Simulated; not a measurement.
**Ag (Silver): elastic constants**

The task, for Ag (Silver): relax the cell, tighten the relaxation for response calculations and get the elastic tensor.

Program: an electronic-structure code. Level of theory: DFT PBEsol, scalar-relativistic, plane waves, PAW. These are calculated values, not measurements.

## 1. The system as given

Symmetry: Fm-3m, No. 225, cubic system. The conventional cell has a = 4.085 Å, b = 4.085 Å, c = 4.085 Å, α = 90.00°, β = 90.00°, γ = 90.00°. Ag (site symmetry m-3m) is surrounded by 12 Ag at 2.89 Å.

Coordinates:

```cif
data_structure
_symmetry_space_group_name_H-M 'P 1'
_symmetry_Int_Tables_number 1
_cell_length_a 2.8889
_cell_length_b 2.8889
_cell_length_c 2.8889
_cell_angle_alpha 60.000
_cell_angle_beta 60.000
_cell_angle_gamma 60.000
_cell_volume 17.05
loop_
_atom_site_label
_atom_site_type_symbol
_atom_site_fract_x
_atom_site_fract_y
_atom_site_fract_z
_atom_site_occupancy
Ag1 Ag 0.00000 0.00000 0.00000 1
```

The structure comes from the Crystallography Open Database.

(A quick probe on a coarse mesh, which set the mesh and smearing, is not shown.)

## 3. Full relaxation

File input.yaml:

```yaml
crystal:
  lattice:
    - [0.0, 2.04275, 2.04275]
    - [2.04275, 0.0, 2.04275]
    - [2.04275, 2.04275, 0.0]
  atoms:
    - { symbol: Ag, position: [0.0, 0.0, 0.0] }
basis:
  ecutwfc: 420
kpoints:
  mp_grid: { grid: [18, 18, 18] }
hamiltonian:
  xc: pbesol
scf:
  occupations: { method: gaussian, width: 0.1 }
output:
  forces: true
  stress: true
  eigenvalues: true
  write_density: true
  write_potential: true
  elf: true
  volumetric_format: npy
relax:
  adjacent_minimum: "off"
  f_tol: 0.005
  max_steps: 80
  cell: { stress_tol: 0.05 }
```

Run with:

```sh
$ dft run input.yaml --threads 1 --pin off --max-ram 2560MiB --backend cpu --events-out ev --progress --plain --runs-dir out
```

The session goes on with these runs: a stricter relaxation, with the smearing for a metal; strained cells: the elastic tensor.

What does the calculation give? Wanted: relaxed cell; volume; C11, C12, C44; B, G, E; Poisson ratio; Debye temperature.

**Answer**, as computed:

| quantity | value |
| --- | --- |
| relaxed cell (conventional) | a = 4.054 Å, b = 4.054 Å, c = 4.054 Å, α = 90.00°, β = 90.00°, γ = 90.00° |
| space group (0.01 Å) | Fm-3m (No. 225) |
| volume | 16.66 Å³/atom |
| C11, C12, C44 (relaxed-ion) | 146, 105, 58 GPa |
| B, G, E (Hill) (relaxed-ion) | 119, 38, 103 GPa |
| Poisson ratio (relaxed-ion) | 0.36 |
| Debye temperature | 247 K |

**Reading.** Relaxation lowered the volume by 2.3 %. The start is a reported cell, which holds thermal expansion that this zero-temperature run lacks. A measured lattice constant a of Ag is 4.0857 Å (quoted in “Chemical Reactivity of Supported ZnO Clusters: Undercoordinated Zinc and Oxygen Atoms as Active Sites”, 2020, pmc:7756222); the calculated 4.054 Å misses it by -0.8 %. 3 values of this kind are on record in papers (4.085 to 4.086 Å); this one was drawn at random among those near their median. That is the cell relaxed with PBEsol, without thermal expansion or zero-point motion. It is stable against strain: the least eigenvalue of C is 41 GPa. By Pugh's rule of thumb B/G = 3.13 (over 1.75) points to a ductile solid; Young's modulus ranges from about 58 to 149 GPa with direction. For a metal these values are sensitive to the k mesh.

**Sources of the measured values.**

“Chemical Reactivity of Supported ZnO Clusters: Undercoordinated Zinc and Oxygen Atoms as Active Sites”, 2020, pmc:7756222 quotes, for a bulk crystal of Ag: lattice constant a 4.0857 Å.

Wall times: PBEsol single point, 0.47 s on one thread of AMD EPYC 9R14 (Zen 4); PBEsol cell relaxation (2 runs), 3.6 to 7.4 s each on one thread of AMD EPYC 9R14 (Zen 4); PBEsol elastic-constant run, 1.8 min on one thread (processor not recorded). The times give a sense of scale, and aren't a controlled comparison. Some hosts were shared, and the program was a development build.
